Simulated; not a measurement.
# CaO: under pressure, part 2 of 2

The task, for CaO: put it under pressure.

DFT LDA, scalar-relativistic, plane waves, PAW. Earlier steps stand in the parts before.

## 5. Relaxing again at 20 GPa, on a finer mesh

The COD cell was measured well above room temperature, so it is larger than a cold one.

What is minimised here is the enthalpy; the energy can go up as the cell is squeezed.

The input, input.yaml:

```yaml
crystal:
  lattice:
    - [0.0, 2.2621138162, 2.2621138162]
    - [2.2621138162, 0.0, 2.2621138162]
    - [2.2621138162, 2.2621138162, 0.0]
  atoms:
    - { symbol: Ca, position: [0.0, 0.0, 0.0] }
    - { symbol: O, position: [0.5, 0.5, 0.5] }
basis:
  ecutwfc: 420
kpoints:
  mp_grid: { grid: [10, 10, 10] }
hamiltonian:
  xc: lda
scf:
  occupations: { method: fixed }
output:
  forces: true
  stress: true
  eigenvalues: true
relax:
  adjacent_minimum: "off"
  f_tol: 0.001
  max_steps: 60
  cell: { stress_tol: 0.02, p_target: 20.0 }
```

Launch:

```bash
> dft run input.yaml --threads 1 --pin off --max-ram 1228MiB --backend cpu --events-out ev --progress --plain --runs-dir out
```

The program printed (excerpt; [...] marks lines left out):

```text
Warning: RAYON_NUM_THREADS=1 ignored (pool sized by the plan → 1); use --threads N
[...]
Pseudopotentials: kind: paw
Pseudopotential: Ca, paw, valence charge 10, recommended cutoff 420 eV (normal), Ca.paw
Pseudopotential: O, paw, valence charge 6, recommended cutoff 420 eV (normal), O.paw
Functional definition: SPW92
[...]
Crystal: 2 atoms, lattice volume = 23.151 Å³
Basis set: ecut = 420 eV, 459 PW (Γ)
Bands: 12, of which v1, the nominal top of the filled ones, is band 8 counted from 1 (7 counted from 0)
Symmetry: 48 space group operations
Space group: Fm-3m (ITA 225), of the structure as read, at distance tolerance 2.9e-5 Å
k-points: 47 of 1000
[...]
SCF iter   1: F=—  HF=-2331.495558 eV  |F-HF|=—  |Δ(HF+E_count)|=         —  Δρ=1.87e-2  dr2=7.61e-2  ethr=1.77e-3  ⟨swp⟩=4.5  Hψ=3370  notcnv=0  defer=15
[...]
--- Forces (eV/Å), atoms counted from 1 ---
  atom   1  Ca    -0.00000000     0.00000000     0.00000000
  atom   2  O      0.00000000     0.00000000     0.00000000
[...]
--- Stress (GPa, compression-positive) ---
       19.984234       0.000000       0.000000
        0.000000      19.984234       0.000000
        0.000000      -0.000000      19.984234
  P = ⅓ Tr σ = 19.9842 GPa (199.842 kbar)
--- Band table (eV; the first three rows and the last of 47) ---
  k-point 0: bands = ["-27.0019", "-7.7955", "-7.7955", "-7.7955", "-6.0489", "9.5045", "9.5045", "9.5045", "15.7101", "16.0101", "16.0101", "16.0101"]
[...]
--- Relaxed structure (1 steps of the walk, 1 accepted, 1 SCFs on fresh bases) ---
  F+E_penalty+E_count = -2331.47536199 eV   max|allowed force component| = 9.664e-30 eV/Å   (the final SCF, on the basis selected at the relaxed cell)
  cell:  # Å, volume = 23.1512 Å³
    - [0.0, 2.2621138162, 2.2621138162]
    - [2.2621138162, 0.0, 2.2621138162]
    - [2.2621138162, 2.2621138162, 0.0]
  atoms:
    - { symbol: Ca, position: [0.0, 0.0, 0.0] }
    - { symbol: O, position: [0.5, 0.5, 0.5] }
```

Run time: 3.8 s. Hardware: 1 thread of Arm Neoverse N1, shared host; peak memory 0.38 GiB.

The steps of the relaxation:

| step | E - E(step 1) (eV/cell) | largest force component (eV/Å) | pressure (GPa) | volume (Å³) |
| --- | --- | --- | --- | --- |
| 1 | 0.0000 | 0.0000 | 19.98 | 23.15 |
| 2 | 0.0000 | 0.0000 | 19.98 | 23.15 |

Step 1 is the start. Step 2 repeats the geometry before it on a plane-wave basis chosen anew for that cell, so its energy need not be comparable with the rows above.

Lengths and angles in the start's conventional setting:

«Before» is this run's own start.

|  | before | after | change |
| --- | --- | --- | --- |
| a (Å) | 4.524 | 4.524 | 0.0 % |
| b (Å) | 4.524 | 4.524 | 0.0 % |
| c (Å) | 4.524 | 4.524 | 0.0 % |
| volume (Å³/atom) | 11.58 | 11.58 | 0.0 % |
| shortest distance (Å) | 2.262 | 2.262 | 0.0 % |
| space group (0.01 Å) | Fm-3m | Fm-3m | same |

Forces and stress were held to the start's 48 operations: a distortion of lower symmetry was not tested.

## 6. Changed: ecutwfc 300 eV, xc pbe

Changes to input.yaml since step 5:

```diff
@@ -9,3 +9,3 @@
 basis:
-  ecutwfc: 420
+  ecutwfc: "300 eV"
 kpoints:
@@ -13,3 +13,3 @@
 hamiltonian:
-  xc: lda
+  xc: pbe
 scf:
@@ -18,8 +18,3 @@
   forces: true
+  eigenvalues: true
   stress: true
-  eigenvalues: true
-relax:
-  adjacent_minimum: "off"
-  f_tol: 0.001
-  max_steps: 60
-  cell: { stress_tol: 0.02, p_target: 20.0 }
```

Launch:

```bash
> dft run input.yaml --threads 1 --pin off --max-ram 1228MiB --backend cpu --events-out ev --progress --plain --runs-dir out
```

The program printed (excerpt; [...] marks lines left out):

```text
Warning: basis.ecutwfc = 300 eV is below the records' recommended 420 eV, and the density's cutoff is lower with it unless basis.ecutrho_ratio is high enough to keep the records' density cutoff: compare with a run at a higher cutoff
Warning: RAYON_NUM_THREADS=1 ignored (pool sized by the plan → 1); use --threads N
[...]
[... 3 set-up lines as earlier in the session ...]
Functional definition: PBE
[...]
Crystal: 2 atoms, lattice volume = 23.151 Å³
Basis set: ecut = 300 eV, 283 PW (Γ), exchange–correlation on 40×40×40 points (8 copies of the dense FFT grid, shifted against one another)
Bands: 12, of which v1, the nominal top of the filled ones, is band 8 counted from 1 (7 counted from 0)
[... 2 set-up lines as earlier in the session ...]
k-points: 47 of 1000
[...]
SCF iter   1: F=—  HF=-2386.845042 eV  |F-HF|=—  |Δ(HF+E_count)|=         —  Δρ=1.78e-2  dr2=2.33e-2  ethr=1.77e-3  ⟨swp⟩=5.5  Hψ=3364  notcnv=0  defer=14
[...]
SCF iter   6: F=-2386.844858 eV  HF=-2386.844858 eV  |F-HF|=5.45e-9  |Δ(HF+E_count)|=   8.93e-7  Δρ=6.41e-6  dr2=2.07e-9  ethr=6.25e-10  ⟨swp⟩=5.9  Hψ=3161  notcnv=0
[...]
SCF converged after 6 iterations
Free energy (F): -2386.844858 eV
[...]
E sigma→0 (E₀):  -2386.844858 eV
Fermi energy:    9.889382 eV
[...]
--- Forces (eV/Å), atoms counted from 1 ---
  atom   1  Ca    -0.00000000     0.00000000     0.00000000
  atom   2  O      0.00000000     0.00000000     0.00000000
[...]
--- Stress (GPa, compression-positive) ---
       32.246565      -0.000000      -0.000000
        0.000000      32.246565       0.000000
        0.000000       0.000000      32.246565
  P = ⅓ Tr σ = 32.2466 GPa (322.466 kbar)
--- Band table (eV; the first three rows and the last of 47) ---
  k-point 0: bands = ["-27.0780", "-7.6458", "-7.6458", "-7.6458", "-6.0353", "9.8894", "9.8894", "9.8894", "16.2623", "16.5531", "16.5531", "16.5531"]
[...]
```

It took 1.2 s on 1 thread of Arm Neoverse N1, shared host; peak memory 0.35 GiB.

| run | ending | energy change | pressure (GPa) | gap (eV) | force (eV/Å) | cycles | time |
| --- | --- | --- | --- | --- | --- | --- | --- |
| step 5 | converged | - | 20.0 | 3.32 | 0.00 | 10 | 3.8 s |
| variant | converged | not comparable | 32.2 | 3.55 | 0.00 | 6 | 1.2 s |

After a change of functional the difference of the totals has no physical meaning; the pressure goes from 20.0 to 32.2 GPa and the gap on the mesh goes from 3.32 to 3.55 eV. The cutoff changed too. The cutoff is under what these potentials recommend, as the log warns, so basis error is mixed in.

## 7. Phonons at Γ at 20 GPa

Changes to input.yaml since step 5:

```diff
@@ -17,9 +17,7 @@
 output:
-  forces: true
-  stress: true
   eigenvalues: true
-relax:
-  adjacent_minimum: "off"
-  f_tol: 0.001
-  max_steps: 60
-  cell: { stress_tol: 0.02, p_target: 20.0 }
+phonons:
+  method: dfpt
+  dielectric: true
+  rigid_motions: translations
+  eigenvectors: true
```

Launch:

```bash
> dft run input.yaml --threads 1 --pin off --max-ram 1228MiB --backend cpu --events-out ev --progress --plain --runs-dir out
```

The program printed:

```text
Warning: RAYON_NUM_THREADS=1 ignored (pool sized by the plan → 1); use --threads N
[... 7 set-up lines as earlier in the session ...]
Crystal: 2 atoms, lattice volume = 23.151 Å³
Basis set: ecut = 420 eV, 459 PW (Γ), exchange–correlation on 48×48×48 points (8 copies of the dense FFT grid, shifted against one another)
Bands: 12, of which v1, the nominal top of the filled ones, is band 8 counted from 1 (7 counted from 0)
[... 1 set-up line as earlier in the session ...]
k-points: 102 of 1000 (irreducible under 8 space group operations, time reversal used)
[... 10 set-up lines as earlier in the session ...]
SCF iter   1: F=—  HF=-2331.495509 eV  |F-HF|=—  |Δ(HF+E_count)|=         —  Δρ=1.88e-2  dr2=7.70e-2  ethr=1.77e-3  ⟨swp⟩=4.8  Hψ=7367  notcnv=0  defer=31
preconditioner: auto → none  [insulator: Δε(μ)=3.040 eV  Ē_g=18.538 eV  n_scr=8 (ndim 8)  ℏωp=28.9 eV  f_vac=0.000  ε∞_Penn≈3.4]
SCF iter   2: F=—  HF=-2331.486840 eV  |F-HF|=—  |Δ(HF+E_count)|=   8.67e-3  Δρ=1.58e-2  dr2=4.32e-2  ethr=4.81e-4  ⟨swp⟩=2.0  Hψ=2609  notcnv=0  defer=183
SCF iter   3: F=—  HF=-2331.475656 eV  |F-HF|=—  |Δ(HF+E_count)|=   1.12e-2  Δρ=2.67e-3  dr2=8.53e-4  ethr=2.70e-4  ⟨swp⟩=2.0  Hψ=1748  notcnv=0  defer=190
SCF iter   4: F=—  HF=-2331.475368 eV  |F-HF|=—  |Δ(HF+E_count)|=   2.88e-4  Δρ=4.94e-4  dr2=1.36e-5  ethr=5.33e-6  ⟨swp⟩=3.0  Hψ=2230  notcnv=0  defer=198
SCF iter   5: F=—  HF=-2331.475364 eV  |F-HF|=—  |Δ(HF+E_count)|=   3.62e-6  Δρ=5.36e-5  dr2=3.83e-7  ethr=8.51e-8  ⟨swp⟩=2.0  Hψ=1535  notcnv=0  defer=6
SCF iter   6: F=—  HF=-2331.475363 eV  |F-HF|=—  |Δ(HF+E_count)|=   1.48e-6  Δρ=8.96e-6  dr2=5.48e-9  ethr=2.40e-9  ⟨swp⟩=2.4  Hψ=1730  notcnv=0
SCF iter   7: F=-2331.475363 eV  HF=-2331.475363 eV  |F-HF|=1.77e-11  |Δ(HF+E_count)|=  7.70e-10  Δρ=4.91e-7  dr2=3.26e-11  ethr=1.00e-12  ⟨swp⟩=6.0  Hψ=7900  notcnv=0
SCF 1 converged in 7 iterations: F = -2331.475363 eV  dr2 = 3.26e-11
NSCF: frozen V_eff on 2 k-points
DFPT response loops at Γ: preconditioner auto → none (the input reference at scf.mixing.eps_inf says where Resta's filter doesn't serve); β = 0.50; Broyden in place of MSR1
SCF converged after 7 iterations
Free energy (F): -2331.475363 eV
Harris-Foulkes:  -2331.475363 eV  (|F-HF|=1.77e-11)
Internal energy: -2331.475363 eV  (E = F + TS)
E sigma→0 (E₀):  -2331.475363 eV
Fermi energy:    9.504468 eV
--- Per-component energies (eV) ---
  E_band       = -65.041147
  E_kinetic    = 461.112250
  E_local      = -796.975062  (includes V_loc(G=0)·N_el)
  E_nonlocal   = 117.649808
  E_hartree    = 262.589676
  E_xc         = -211.800386
  E_vxc        = -268.604768  (∫ρ·V_xc dr)
  E_paw        = -964.032106  (= ΣΔE_a)
  E_vpaw       = -103.405125  (= ΣTr[D̂ρ^β])
  E_aug_tail   = 0.002492  (compensation charges beyond the density's cutoff)
  E_ewald      = -1200.402121
  E_core_change = 0.380087  (= ΣΔE_core)
  E_smearing   = -0.000000  (= −TS)
  E_closure    = 0.000000  (closes the sum)
  Σ components = -2331.475363   (vs F -2331.475363, Δ=0.00e0)
--- Band table (eV; the first three rows and the last of 102) ---
  k-point 0: bands = ["-27.0019", "-7.7955", "-7.7955", "-7.7955", "-6.0489", "9.5045", "9.5045", "9.5045", "15.7101", "16.0101", "16.0101", "16.0101"]
  k-point 1: bands = ["-26.9794", "-8.1742", "-7.8037", "-7.8037", "-5.6758", "9.0975", "9.3076", "9.3076", "15.9611", "16.2074", "16.2273", "16.2273"]
  k-point 2: bands = ["-26.9196", "-8.8479", "-7.8251", "-7.8251", "-5.0150", "8.1944", "8.8444", "8.8444", "16.0104", "16.8298", "16.8298", "17.3315"]
  k-point 101: bands = ["-26.6861", "-8.7364", "-8.7059", "-8.4839", "-5.0253", "7.9971", "8.4223", "8.6084", "15.2206", "17.2505", "19.2084", "20.3051"]
--- Phonons (Γ-DFPT): 2 representative perturbations + reference, on 102 of 1000 k-points (Σ response iterations 6) ---
  k mesh reduced under 8 symmetry operations, with k and −k counted as one. Each operation leaves every solved perturbation unchanged. A smaller set is not considered because the run solves the response to a homogeneous field
  ASR residual: 3.438e-4 → 0.000e0 eV/Å²; symmetrization residual: 2.109e-7 eV/Å²
  ASR residual per site (eV/Å²): 1.29e-4 3.44e-4
  Γ frequencies (cm⁻¹): 0.00 0.00 0.00 377.63 377.63 377.63
  ε∞ (high-frequency dielectric tensor):
        3.995058    -0.000000    -0.000000
        0.000000     3.995058    -0.000000
        0.000000    -0.000000     3.995058
  ε⁰ (static dielectric tensor: ions relaxed, cell fixed):
       11.743174     0.000000    -0.000000
        0.000000    11.743174    -0.000000
       -0.000000    -0.000000    11.743174
  ε⁰ − ε∞ (ionic part):
        7.748116     0.000000    -0.000000
        0.000000     7.748116     0.000000
       -0.000000     0.000000     7.748116
  softest optical mode at Γ: 377.63 cm⁻¹; the repairs (sum rule, projections) moved no ω² at Γ by more than (2.42 cm⁻¹)²
  Born effective charges Z* (e; rows j = field, columns β = displacement):
    site 0:
         2.43805    0.00000   -0.00000
         0.00000    2.43805    0.00000
         0.00000   -0.00000    2.43805
    site 1:
        -2.43805   -0.00000    0.00000
        -0.00000   -2.43805   -0.00000
         0.00000    0.00000   -2.43805
  Z* charge neutrality: 2.096e-6 e pre-enforcement
  k-mesh period / interband length: 32.0 Å / 1.35 Å = 23.78 at k = (0.0000, -0.5000, -0.5000), direct gap 3.618 eV — 14 or more, which is no proof of convergence
  optical modes at Γ without the LO–TO term, one row a degenerate level:
      ω (cm⁻¹)  modes    IR ((D/Å)²/amu)
        377.63      3            35.9796
  optical modes at Γ + LO–TO along q̂ = [1.0000, 0.0000, 0.0000]:
      ω (cm⁻¹)  modes    IR ((D/Å)²/amu)
        377.63      2            23.9864
        647.43      1            11.9932
  optical modes at Γ + LO–TO along q̂ = [0.0000, 1.0000, 0.0000]:
      ω (cm⁻¹)  modes    IR ((D/Å)²/amu)
        377.63      2            23.9864
        647.43      1            11.9932
  optical modes at Γ + LO–TO along q̂ = [0.0000, 0.0000, 1.0000]:
      ω (cm⁻¹)  modes    IR ((D/Å)²/amu)
        377.63      2            23.9864
        647.43      1            11.9932
```

Wall time 24 s (1 thread of Arm Neoverse N1, shared host); peak memory 0.5 GiB.

The optical modes at Γ, the three translations left out and without the macroscopic field of LO modes (i: imaginary):

| cm⁻¹ | meV | modes | IR intensity ((D/Å)²/amu) |
| --- | --- | --- | --- |
| 378 | 46.8 | 3 | 35.98 |

Born effective charges (e), diagonal parts, one row a distinct site:

| atom | Z*xx | Z*yy | Z*zz | mean |
| --- | --- | --- | --- | --- |
| Ca1 | 2.44 | 2.44 | 2.44 | 2.44 |
| O2 | -2.44 | -2.44 | -2.44 | -2.44 |

Each polar mode adds Δε = (4.92064×10⁷/V)·S/ν² along x (S its oscillator strength in e²/amu, ν in cm⁻¹, V = 23.15 Å³):

| ν (cm⁻¹) | S_xx | Δε |
| --- | --- | --- |
| 377.6 | 0.5198 | 7.75 |

The sum is 7.75; with ε∞,xx = 4.00 that makes 11.74, and the run's static tensor has 11.74.

For a wave vector along x the longitudinal modes lie at 647 cm⁻¹. The Lyddane–Sachs–Teller product Π(ν_LO/ν_TO)² = 2.94 matches ε0/ε∞ = 2.94.

## 8. The pressures side by side

– marks what wasn't computed in this session; modes, where two pressures or more have them, stand by rank, without the LO field. With fixed occupations a gap that closes under pressure can go unseen.

|  | 0 GPa | 20 GPa |
| --- | --- | --- |
| volume (Å³/atom) | 13.04 | 11.58 |
| gap on the mesh (eV) | 3.45 | 3.32 |
| ε∞, mean | – | 4.00 |
| ε0, mean | – | 11.7 |

## 9. Summary of results

This closing draws on all 2 parts.

```
                                                quantity                                                                                              value
     optical modes at Γ (without the LO field) at 20 GPa                                                                                           378 cm⁻¹
                          ε∞, principal values at 20 GPa                                                                                               4.00
                                        volume at 20 GPa                                                                              0.888 of that at rest
          step 3, run with kspacing 0.3 (against step 2)                                                                                            refused
step 6, run with ecutwfc 300 eV, xc pbe (against step 5)  converged; the pressure goes from 20.0 to 32.2 GPa; the gap on the mesh goes from 3.32 to 3.55 eV
```

**Reading.** All optical modes at Γ at 20 GPa are real, so no distortion that keeps the cell lowers the energy to second order; that says nothing of other wave vectors. At 20 GPa the volume is 11.2 % smaller. The gap on the mesh goes from 3.45 to 3.32 eV. Other phases may be more stable at such pressures.

The gaps are Kohn-Sham values of a semilocal functional, not quasiparticle or optical gaps. Such gaps usually fall short of the measured ones.
